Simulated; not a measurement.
# RbTl3: shifting one sublattice

Aim: for RbTl3, relax the cell and map the energy as every Rb atom is pushed off its site.

Method: DFT r2SCAN, scalar-relativistic, plane waves, PAW.

2 further runs of the same task are left out: 1 that didn't finish, 1 set aside as unsound or not needed.

## 1. The structure to begin with

It takes space group Fm-3m (No. 225, cubic). The conventional cell has a = 8.236 Å, b = 8.236 Å, c = 8.236 Å, α = 90.00°, β = 90.00°, γ = 90.00°. Rb (site symmetry m-3m) has 8 Tl at 3.57 Å as nearest neighbours. Around Tl (site symmetry -43m) lie 4 Rb at 3.57 Å and 4 Tl at 3.57 Å. Tl (site symmetry m-3m) has 8 Tl at 3.57 Å as nearest neighbours.

As a file:

```
Rb Tl
1.0
     0.00000    4.11800    4.11800
     4.11800    0.00000    4.11800
     4.11800    4.11800    0.00000
Rb Tl
1 3
Cartesian
  0.0000 0.0000 0.0000
  2.0590 2.0590 2.0590
  6.1770 6.1770 6.1770
  4.1180 4.1180 4.1180
```

Source of the structure: the Materials Project (structure only).

## 2. A first look at the start

input.yaml reads:

```yaml
crystal:
  lattice:
    - [0.0, 4.117997, 4.117997]
    - [4.117997, 0.0, 4.117997]
    - [4.117997, 4.117997, 0.0]
  atoms:
    - { symbol: Rb, position: [0.0, 0.0, 0.0] }
    - { symbol: Tl, position: [0.25, 0.25, 0.25] }
    - { symbol: Tl, position: [0.75, 0.75, 0.75] }
    - { symbol: Tl, position: [0.5, 0.5, 0.5] }
basis:
  ecutwfc: 500
kpoints:
  mp_grid: { grid: [4, 4, 4] }
hamiltonian:
  xc: r2scan
scf:
  occupations: { method: gaussian, width: 0.1 }
output:
  forces: true
  stress: true
  eigenvalues: true
```

Run with:

```sh
$ dft run input.yaml --threads 1 --pin off --max-ram 2560MiB --backend cpu --events-out ev --progress --plain --runs-dir out
```

Standard output (excerpt; [...] marks lines left out):

```text
[...]
SCF converged after 6 iterations
Free energy (F): -37654.010446 eV
[...]
E sigma→0 (E₀):  -37654.006694 eV
Entropy (-TS):   -0.007504 eV (-1.876 meV/atom)
Fermi energy:    7.861344 eV
[...]
--- Forces (eV/Å), atoms counted from 1 ---
  atom   1  Rb    -0.00000000    -0.00000000    -0.00000000
  atom   2  Tl     0.00000000     0.00000000     0.00000000
  atom   3  Tl     0.00000000    -0.00000000    -0.00000000
  atom   4  Tl     0.00000000    -0.00000000     0.00000000
[...]
--- Stress (GPa, compression-positive) ---
       -1.414305      -0.000000      -0.000000
       -0.000000      -1.414305       0.000000
       -0.000000       0.000000      -1.414305
  P = ⅓ Tr σ = -1.4143 GPa (-14.143 kbar)
--- Band table (eV; the first three rows and the last of 8) ---
[...]
```

It took 5.1 s on 1 thread of Arm Neoverse V2, shared host; peak memory 0.73 GiB.

Read-out: pressure -1.4 GPa, largest force 0.00 eV/Å, gap on this mesh none (metal). By this gap the next run takes a mesh of 10×10×10.

## 3. Full relaxation

Changes to input.yaml since step 2:

```diff
@@ -13,3 +13,3 @@
 kpoints:
-  mp_grid: { grid: [4, 4, 4] }
+  mp_grid: { grid: [10, 10, 10] }
 hamiltonian:
@@ -22 +22,6 @@
   eigenvalues: true
+relax:
+  adjacent_minimum: "off"
+  f_tol: 0.005
+  max_steps: 80
+  cell: { stress_tol: 0.05 }
```

Run with:

```sh
$ dft run input.yaml --threads 1 --pin off --max-ram 2560MiB --backend cpu --events-out ev --progress --plain --runs-dir out
```

Standard output:

```text
Warning: RAYON_NUM_THREADS=1 ignored (pool sized by the plan → 1); use --threads N
Engine: dft, aarch64-unknown-linux-gnu
Pseudopotentials: kind: paw
Pseudopotential: Rb, paw, valence charge 9, recommended cutoff 500 eV (meta_gga), Rb.paw
Pseudopotential: Tl, paw, valence charge 13, recommended cutoff 500 eV (meta_gga), Tl.paw
Functional definition: r2SCAN
  parameter k0 = 0.174
  parameter k1 = 0.065
  parameter a1 = 4.9479
  exchange = r2scan_x(k0 = k0, k1 = k1, a1 = a1)
  correlation = r2scan_c
Crystal: 4 atoms, lattice volume = 139.665 Å³
Basis set: ecut = 500 eV, 3527 PW (Γ), exchange–correlation on 180×180×180 points (64 copies of the dense FFT grid, shifted against one another)
Bands: 29, of which v1, the nominal top of the filled ones, is band 24 counted from 1 (23 counted from 0)
Symmetry: 48 space group operations
Space group: Fm-3m (ITA 225), of the structure as read, at distance tolerance 5.2e-5 Å
k-points: 47 of 1000
Non-local potential: Rb, projectors of the file, l = 0: 3, l = 1: 2, l = 2: 2
Non-local potential: Tl, projectors of the file, l = 0: 2, l = 1: 2, l = 2: 2, l = 3: 1
PAW form: soft (Blöchl's): semilocal exchange-correlation on the pseudo side does not see the compensation charge
PAW frozen core: Rb, regenerated for the run's functional (the file was generated under x = pbe(κ = 0.804, μ = 0.2195149727645171), c = pbe(β = 0.06672455060314922))
PAW frozen core: Tl, regenerated for the run's functional (the file was generated under x = pbe(κ = 0.804, μ = 0.2195149727645171), c = pbe(β = 0.06672455060314922))
PAW one-centre angular grid: Rb, 302 points (default); XC on 160 Gauss nodes
PAW one-centre angular grid: Tl, 590 points (default); XC on 160 Gauss nodes
Initial density: superposition of atomic densities (neutral atoms: chi_scale 0, normalization atom), corrected by the library's trained network
Initial wavefunctions: pseudopotential atomic-orbital guess
Functional: x = r2scan, c = r2scan; τ floored in thin density (d = 2e-4 eV/Å³)
SCF iter   1: F=—  HF=-37653.904673 eV  |F-HF|=—  |Δ(HF+E_count)|=         —  Δρ=7.58e-3  dr2=7.38e-2  dr2_τ=2.12e-2  ethr=1.77e-3  ⟨swp⟩=7.5  Hψ=6709  notcnv=0
preconditioner: auto → Kerker (q_TF=auto, 2.283 Å⁻¹)  [metal: Δε(μ)=0.045 eV  Ē_g=12.778 eV  σ=0.100 eV  W_gap=0.24  n_scr=26 (ndim 8)  ℏωp=21.3 eV  f_vac=0.000  D(μ)=2.25/eV (n_scr^D=14)]
SCF iter   2: F=—  HF=-37653.894976 eV  |F-HF|=—  |Δ(HF+E_count)|=   9.70e-3  Δρ=3.22e-3  dr2=1.55e-2  dr2_τ=1.09e-3  ethr=1.54e-4  ⟨swp⟩=2.0  Hψ=2816  notcnv=0  defer=19
SCF iter   3: F=—  HF=-37653.891701 eV  |F-HF|=—  |Δ(HF+E_count)|=   3.27e-3  Δρ=6.83e-4  dr2=1.37e-3  dr2_τ=2.54e-5  ethr=3.23e-5  ⟨swp⟩=2.0  Hψ=2284  notcnv=0  defer=19
SCF iter   4: F=—  HF=-37653.891857 eV  |F-HF|=—  |Δ(HF+E_count)|=   1.55e-4  Δρ=2.58e-4  dr2=1.93e-4  dr2_τ=2.75e-6  ethr=2.86e-6  ⟨swp⟩=2.0  Hψ=2286  notcnv=0  defer=19
SCF iter   5: F=—  HF=-37653.891842 eV  |F-HF|=—  |Δ(HF+E_count)|=   1.51e-5  Δρ=7.71e-5  dr2=2.57e-5  dr2_τ=5.19e-7  ethr=4.02e-7  ⟨swp⟩=3.0  Hψ=2483  notcnv=0  defer=19
SCF iter   6: F=—  HF=-37653.891908 eV  |F-HF|=—  |Δ(HF+E_count)|=   6.60e-5  Δρ=2.95e-5  dr2=3.16e-6  dr2_τ=1.40e-7  ethr=5.34e-8  ⟨swp⟩=2.6  Hψ=2390  notcnv=0  defer=19
SCF iter   7: F=—  HF=-37653.891908 eV  |F-HF|=—  |Δ(HF+E_count)|=   2.94e-7  Δρ=1.07e-5  dr2=2.43e-7  dr2_τ=2.36e-8  ethr=6.59e-9  ⟨swp⟩=2.0  Hψ=2432  notcnv=0  defer=19
SCF iter   8: F=-37653.891908 eV  HF=-37653.891908 eV  |F-HF|=1.35e-8  |Δ(HF+E_count)|=   2.00e-7  Δρ=2.92e-6  dr2=1.72e-8  dr2_τ=8.10e-10  ethr=2.08e-10  ⟨swp⟩=8.3  Hψ=6631  notcnv=0
SCF 1 converged in 8 iterations: F = -37653.891908 eV  dr2 = 1.72e-8
relax step   1: F+E_penalty+E_count = -37653.89190815 eV  Δ(F+E_penalty+E_count) = +0.000e0 eV  max|allowed force component| = 2.313e-17 eV/Å  Δτ_max = 0.0000 Å  P = -1.088 GPa  Ω = 139.665 Å³  (8 SCF iters, dr2 threshold 1.00e-7 eV, accepted)
Crystal: 4 atoms, lattice volume = 135.552 Å³
Basis set: ecut = 500 eV, 3479 PW (Γ), exchange–correlation on 180×180×180 points (64 copies of the dense FFT grid, shifted against one another)
Initial density: handed on by an earlier stage of this run
Initial wavefunctions: those handed on with the density
iter 1 solved again at ethr=1.15e-6 eV; its pass at ethr=3.10e-3 eV (dr2=5.54e-4 eV) is discarded
SCF iter   1: F=—  HF=-37653.845274 eV  |F-HF|=—  |Δ(HF+E_count)|=         —  Δρ=5.86e-4  dr2=6.05e-4  dr2_τ=2.12e-2  ethr=1.15e-6  ⟨swp⟩=2.0  Hψ=8333  notcnv=0
preconditioner: auto → Kerker (q_TF=auto, 2.295 Å⁻¹)  [metal: Δε(μ)=0.006 eV  Ē_g=12.705 eV  σ=0.100 eV  W_gap=0.04  n_scr=26 (ndim 8)  ℏωp=21.6 eV  f_vac=0.000  D(μ)=2.01/eV (n_scr^D=14)]
SCF iter   2: F=—  HF=-37653.913601 eV  |F-HF|=—  |Δ(HF+E_count)|=   6.83e-2  Δρ=3.53e-4  dr2=1.92e-4  dr2_τ=7.63e-6  ethr=1.15e-6  ⟨swp⟩=3.0  Hψ=2805  notcnv=0
SCF iter   3: F=—  HF=-37653.913709 eV  |F-HF|=—  |Δ(HF+E_count)|=   1.08e-4  Δρ=2.06e-4  dr2=7.03e-5  dr2_τ=1.34e-6  ethr=4.01e-7  ⟨swp⟩=2.9  Hψ=2396  notcnv=0
SCF iter   4: F=—  HF=-37653.913729 eV  |F-HF|=—  |Δ(HF+E_count)|=   1.99e-5  Δρ=3.79e-5  dr2=3.31e-6  dr2_τ=1.76e-7  ethr=1.47e-7  ⟨swp⟩=3.0  Hψ=2403  notcnv=0
SCF iter   5: F=-37653.913731 eV  HF=-37653.913731 eV  |F-HF|=1.04e-7  |Δ(HF+E_count)|=   1.54e-6  Δρ=1.34e-5  dr2=3.58e-7  dr2_τ=1.34e-8  ethr=8.33e-10  ⟨swp⟩=4.5  Hψ=7124  notcnv=0
SCF 2 converged in 5 iterations: F = -37653.913731 eV  dr2 = 3.58e-7
relax step   2: F+E_penalty+E_count = -37653.91373072 eV  Δ(F+E_penalty+E_count) = -2.182e-2 eV  max|allowed force component| = 3.701e-17 eV/Å  Δτ_max = 0.0000 Å  P = -0.575 GPa  Ω = 135.552 Å³  energy of the carried Pulay correction = +2.608e-4 eV  (5 SCF iters, dr2 threshold 4.00e-7 eV, accepted)
Crystal: 4 atoms, lattice volume = 131.221 Å³
Basis set: ecut = 500 eV, 3383 PW (Γ), exchange–correlation on 180×180×180 points (64 copies of the dense FFT grid, shifted against one another)
iter 1 solved again at ethr=1.37e-6 eV; its pass at ethr=3.10e-3 eV (dr2=6.60e-4 eV) is discarded
SCF iter   1: F=—  HF=-37653.841453 eV  |F-HF|=—  |Δ(HF+E_count)|=         —  Δρ=6.52e-4  dr2=7.23e-4  dr2_τ=2.51e-2  ethr=1.37e-6  ⟨swp⟩=2.2  Hψ=8329  notcnv=0
preconditioner: auto → Kerker (q_TF=auto, 2.307 Å⁻¹)  [metal: Δε(μ)=0.024 eV  Ē_g=12.782 eV  σ=0.100 eV  W_gap=0.13  n_scr=26 (ndim 8)  ℏωp=22.0 eV  f_vac=0.000  D(μ)=1.79/eV (n_scr^D=14)]
SCF iter   2: F=—  HF=-37653.920800 eV  |F-HF|=—  |Δ(HF+E_count)|=   7.93e-2  Δρ=3.93e-4  dr2=2.30e-4  dr2_τ=8.82e-6  ethr=1.37e-6  ⟨swp⟩=2.7  Hψ=2780  notcnv=0
SCF iter   3: F=—  HF=-37653.920916 eV  |F-HF|=—  |Δ(HF+E_count)|=   1.16e-4  Δρ=2.18e-4  dr2=7.69e-5  dr2_τ=1.58e-6  ethr=4.79e-7  ⟨swp⟩=3.0  Hψ=2499  notcnv=0
SCF iter   4: F=—  HF=-37653.920939 eV  |F-HF|=—  |Δ(HF+E_count)|=   2.30e-5  Δρ=3.76e-5  dr2=2.99e-6  dr2_τ=2.18e-7  ethr=1.60e-7  ⟨swp⟩=3.0  Hψ=2468  notcnv=0
SCF iter   5: F=-37653.920941 eV  HF=-37653.920941 eV  |F-HF|=1.25e-7  |Δ(HF+E_count)|=   1.81e-6  Δρ=1.38e-5  dr2=3.49e-7  dr2_τ=1.52e-8  ethr=8.33e-10  ⟨swp⟩=4.6  Hψ=7186  notcnv=0
SCF 3 converged in 5 iterations: F = -37653.920941 eV  dr2 = 3.49e-7
relax step   3: F+E_penalty+E_count = -37653.92094092 eV  Δ(F+E_penalty+E_count) = -7.210e-3 eV  max|allowed force component| = 9.483e-17 eV/Å  Δτ_max = 0.0000 Å  P = +0.085 GPa  Ω = 131.221 Å³  energy of the carried Pulay correction = +5.440e-4 eV  (5 SCF iters, dr2 threshold 4.00e-7 eV, accepted)
Crystal: 4 atoms, lattice volume = 131.766 Å³
iter 1 solved again at ethr=1.26e-8 eV; its pass at ethr=3.10e-3 eV (dr2=6.02e-6 eV) is discarded
SCF iter   1: F=—  HF=-37653.919663 eV  |F-HF|=—  |Δ(HF+E_count)|=         —  Δρ=1.04e-4  dr2=1.78e-5  dr2_τ=4.11e-4  ethr=1.26e-8  ⟨swp⟩=4.0  Hψ=8048  notcnv=0
eigensolver tolerance schedule calibrated: the retry pair's looser diagonalisation under-reported the residual by θ = 0.66 (0.12/decade); ethr = c·dr2/N_el runs at the constant in force after the calibration composes with the one it found (an armed cap, an earlier calibration), c = 6.7e-2
preconditioner: auto → Kerker (q_TF=auto, 2.306 Å⁻¹)  [metal: Δε(μ)=0.018 eV  Ē_g=12.774 eV  σ=0.100 eV  W_gap=0.10  n_scr=26 (ndim 8)  ℏωp=21.9 eV  f_vac=0.000  D(μ)=1.86/eV (n_scr^D=14)]
SCF iter   2: F=—  HF=-37653.921038 eV  |F-HF|=—  |Δ(HF+E_count)|=   1.38e-3  Δρ=5.47e-5  dr2=3.42e-6  dr2_τ=3.58e-7  ethr=1.26e-8  ⟨swp⟩=3.0  Hψ=2603  notcnv=0
SCF iter   3: F=—  HF=-37653.921039 eV  |F-HF|=—  |Δ(HF+E_count)|=   1.65e-6  Δρ=3.41e-5  dr2=1.47e-6  dr2_τ=3.76e-8  ethr=4.74e-9  ⟨swp⟩=3.0  Hψ=2502  notcnv=0
SCF iter   4: F=—  HF=-37653.921040 eV  |F-HF|=—  |Δ(HF+E_count)|=   6.67e-7  Δρ=4.23e-6  dr2=2.53e-8  dr2_τ=2.93e-9  ethr=2.03e-9  ⟨swp⟩=2.3  Hψ=2268  notcnv=0
SCF iter   5: F=-37653.921040 eV  HF=-37653.921040 eV  |F-HF|=2.66e-9  |Δ(HF+E_count)|=   4.05e-8  Δρ=1.38e-6  dr2=3.14e-9  dr2_τ=2.05e-10  ethr=2.53e-11  ⟨swp⟩=5.5  Hψ=5428  notcnv=0
SCF 4 converged in 5 iterations: F = -37653.921040 eV  dr2 = 3.14e-9
relax step   4: F+E_penalty+E_count = -37653.92104007 eV  Δ(F+E_penalty+E_count) = -9.915e-5 eV  max|allowed force component| = 1.018e-16 eV/Å  Δτ_max = 0.0000 Å  P = -0.005 GPa  Ω = 131.766 Å³  energy of the carried Pulay correction = +5.079e-4 eV  (5 SCF iters, dr2 threshold 1.82e-8 eV, accepted)
Initial wavefunctions: pseudopotential atomic-orbital guess (no wavefunctions were taken with the density)
iter 1 solved again at ethr=2.82e-8 eV; its pass at ethr=3.10e-3 eV (dr2=1.35e-5 eV) is discarded
SCF iter   1: F=—  HF=-37653.920539 eV  |F-HF|=—  |Δ(HF+E_count)|=         —  Δρ=4.39e-5  dr2=2.52e-7  dr2_τ=2.48e-6  ethr=2.82e-8  ⟨swp⟩=4.1  Hψ=11645  notcnv=0
preconditioner: auto → Kerker (q_TF=auto, 2.306 Å⁻¹)  [metal: Δε(μ)=0.018 eV  Ē_g=12.774 eV  σ=0.100 eV  W_gap=0.10  n_scr=26 (ndim 8)  ℏωp=21.9 eV  f_vac=0.000  D(μ)=1.85/eV (n_scr^D=14)]
SCF iter   2: F=—  HF=-37653.920606 eV  |F-HF|=—  |Δ(HF+E_count)|=   6.68e-5  Δρ=2.33e-5  dr2=7.25e-8  dr2_τ=1.17e-7  ethr=5.25e-10  ⟨swp⟩=2.0  Hψ=2495  notcnv=0
SCF iter   3: F=—  HF=-37653.920606 eV  |F-HF|=—  |Δ(HF+E_count)|=   3.73e-7  Δρ=1.75e-6  dr2=3.93e-9  dr2_τ=3.98e-10  ethr=1.51e-10  ⟨swp⟩=2.0  Hψ=2495  notcnv=0
SCF iter   4: F=—  HF=-37653.920606 eV  |F-HF|=—  |Δ(HF+E_count)|=   1.14e-9  Δρ=1.23e-6  dr2=1.02e-9  dr2_τ=6.53e-10  ethr=8.20e-12  ⟨swp⟩=2.0  Hψ=2503  notcnv=0
SCF iter   5: F=—  HF=-37653.920606 eV  |F-HF|=—  |Δ(HF+E_count)|=   1.58e-9  Δρ=2.92e-7  dr2=1.44e-10  dr2_τ=6.83e-12  ethr=2.12e-12  ⟨swp⟩=2.0  Hψ=2497  notcnv=0
SCF iter   6: F=-37653.920606 eV  HF=-37653.920606 eV  |F-HF|=0.00e0  |Δ(HF+E_count)|=    0.00e0  Δρ=1.27e-7  dr2=2.41e-11  dr2_τ=2.18e-12  ethr=1.00e-12  ⟨swp⟩=5.4  Hψ=5342  notcnv=0
SCF 5 converged in 6 iterations: F = -37653.920606 eV  dr2 = 2.41e-11
relax step   5: F+E_penalty+E_count = -37653.92060642 eV  Δ(F+E_penalty+E_count) = +4.336e-4 eV  max|allowed force component| = 5.448e-17 eV/Å  Δτ_max = 0.0000 Å  P = -0.008 GPa  Ω = 131.766 Å³  stress off target by 8.25e-3 GPa  SCF on the basis re-selected at this cell (its energy is not comparable with the rows above)  (6 SCF iters)
basis re-selected at this cell: Δ(F+E_penalty+E_count) = +4.336e-4 eV, ΔP = -0.003 GPa vs the last step (what re-selecting the basis moved, of the pressure what is left beyond the Pulay correction that the steps carried, after the strain that the cell walked since its last selection, with what the two solves' SCF thresholds leave and, on support functions, any second-order correction that the steps lacked; it is no measure of the basis error at this ecutwfc). This SCF's stress stands 8.25e-3 GPa from its target on what of the cell is left free (relax.cell.stress_tol is 5.00e-2 GPa) and its largest allowed force component is 5.45e-17 eV/Å (relax.f_tol is 5.00e-3 eV/Å): within both
SCF converged after 6 iterations
Free energy (F): -37653.920606 eV
Harris-Foulkes:  -37653.920606 eV  (|F-HF|=0.00e0)
Internal energy: -37653.911341 eV  (E = F + TS)
E sigma→0 (E₀):  -37653.915974 eV
Entropy (-TS):   -0.009265 eV (-2.316 meV/atom)
Fermi energy:    8.372619 eV
--- Per-component energies (eV) ---
  E_band       = -131.838902
  E_kinetic    = 1196.827570
  E_local      = -3422.391024  (includes V_loc(G=0)·N_el)
  E_nonlocal   = 1123.645410
  E_hartree    = 1211.710704
  E_xc         = -779.393747
  E_vxc        = -620.335037  (∫ρ·V_xc dr)
  E_paw        = -33211.073010  (= ΣΔE_a)
  E_vpaw       = -877.765465  (= ΣTr[D̂ρ^β])
  E_aug_tail   = 0.000052  (compensation charges beyond the density's cutoff)
  E_vtau       = 44.758360  (kinetic-family band-sum trace: ∫τ·v_τ [+ j·A + Jᵃ·Aᵃ] dr)
  E_ewald      = -3776.209652
  E_core_change = 2.972356  (= ΣΔE_core)
  E_smearing   = -0.009265  (= −TS)
  E_closure    = -0.000000  (closes the sum)
  Σ components = -37653.920606   (vs F -37653.920606, Δ=0.00e0)
--- Forces (eV/Å), atoms counted from 1 ---
  atom   1  Rb     0.00000000    -0.00000000     0.00000000
  atom   2  Tl     0.00000000     0.00000000     0.00000000
  atom   3  Tl     0.00000000     0.00000000    -0.00000000
  atom   4  Tl    -0.00000000     0.00000000     0.00000000
  max |Σ_I F_I| component: 3.70e-17 eV/Å
--- Stress (GPa, compression-positive) ---
       -0.008253      -0.000000      -0.000000
       -0.000000      -0.008253      -0.000000
       -0.000000       0.000000      -0.008253
  P = ⅓ Tr σ = -0.0083 GPa (-0.083 kbar)
--- Band table (eV; the first three rows and the last of 47) ---
  k-point 0: bands = ["-20.3943", "-4.3434", "-4.3434", "-4.3434", "-3.9175", "-3.9175", "-3.8007", "-3.8007", "-3.8007", "-3.6294", "-3.6294", "-3.4878", "-3.4878", "-3.4878", "-3.3694", "-3.3694", "-3.3661", "-3.3661", "-3.3661", "-0.5916", "3.4333", "5.0528", "8.2963", "8.2963", "8.2963", "9.3487", "9.3487", "9.3487", "12.8043"]
  k-point 1: bands = ["-20.3942", "-4.3414", "-4.3414", "-4.3352", "-3.9076", "-3.9076", "-3.8009", "-3.8009", "-3.7843", "-3.6368", "-3.6368", "-3.5618", "-3.5077", "-3.5077", "-3.3706", "-3.3706", "-3.3495", "-3.3495", "-3.3364", "-0.5017", "3.3338", "4.8782", "8.1734", "8.2291", "8.2291", "9.3906", "9.3906", "10.0400", "12.6722"]
  k-point 2: bands = ["-20.3938", "-4.3351", "-4.3351", "-4.3056", "-3.8819", "-3.8819", "-3.8001", "-3.8001", "-3.7610", "-3.6745", "-3.6603", "-3.6603", "-3.5436", "-3.5436", "-3.3739", "-3.3739", "-3.3270", "-3.3200", "-3.3200", "-0.2416", "3.0434", "4.4709", "8.0605", "8.0605", "8.3616", "9.5209", "9.5209", "11.2291", "12.0346"]
  k-point 46: bands = ["-20.3925", "-4.2383", "-4.2367", "-4.2313", "-3.8676", "-3.8328", "-3.8300", "-3.8216", "-3.7950", "-3.7423", "-3.7267", "-3.6667", "-3.6436", "-3.6288", "-3.4070", "-3.3996", "-3.3813", "-3.3456", "-3.3008", "1.9281", "2.0014", "2.1696", "6.3552", "8.1726", "9.3615", "9.9470", "11.9638", "12.1292", "13.0498"]
--- Relaxed structure (4 steps of the walk, 4 accepted, 1 SCFs on fresh bases) ---
  F+E_penalty+E_count = -37653.92060642 eV   max|allowed force component| = 5.448e-17 eV/Å   (the final SCF, on the basis selected at the relaxed cell)
  cell:  # Å, volume = 131.7656 Å³
    - [-4.7769112808397036e-36, 4.038846622113325, 4.038846622113325]
    - [4.038846622113325, 5.923369988241125e-34, 4.038846622113325]
    - [4.038846622113325, 4.038846622113325, 1.4171503466490871e-34]
  atoms:
    - { symbol: Rb, position: [-5.411274294193983e-34, 4.704873418517073e-34, 5.1847388409596645e-34] }
    - { symbol: Tl, position: [0.25000000000000006, 0.25000000000000006, 0.25000000000000006] }
    - { symbol: Tl, position: [0.7500000000000001, 0.7500000000000001, 0.7500000000000001] }
    - { symbol: Tl, position: [0.5000000000000001, 0.5000000000000001, 0.5000000000000001] }
```

Wall time 93 s (1 thread of Arm Neoverse V2, shared host); peak memory 0.88 GiB.

Relaxation path:

```
step  energy from step 1 (eV/cell)  largest force component (eV/Å)  pressure (GPa)  volume (Å³)
   1                        0.0000                          0.0000           -1.09       139.67
   2                       -0.0218                          0.0000           -0.58       135.55
   3                       -0.0290                          0.0000            0.09       131.22
   4                       -0.0291                          0.0000           -0.01       131.77
   5                       -0.0287                          0.0000           -0.01       131.77
```

Step 1 is the start. Step 5 repeats the geometry before it on a plane-wave basis chosen anew for that cell, so its energy need not be comparable with the rows above.

Lengths and angles in the start's conventional setting:

|  | before | after | change |
| --- | --- | --- | --- |
| a (Å) | 8.236 | 8.078 | -1.9 % |
| b (Å) | 8.236 | 8.078 | -1.9 % |
| c (Å) | 8.236 | 8.078 | -1.9 % |
| volume (Å³/atom) | 34.92 | 32.94 | -5.7 % |
| shortest distance (Å) | 3.566 | 3.498 | -1.9 % |
| space group (0.01 Å) | Fm-3m | Fm-3m | same |

Forces and stress were held to the start's 48 operations: a distortion of lower symmetry was not tested.

(Continued in part 2 of 2.)
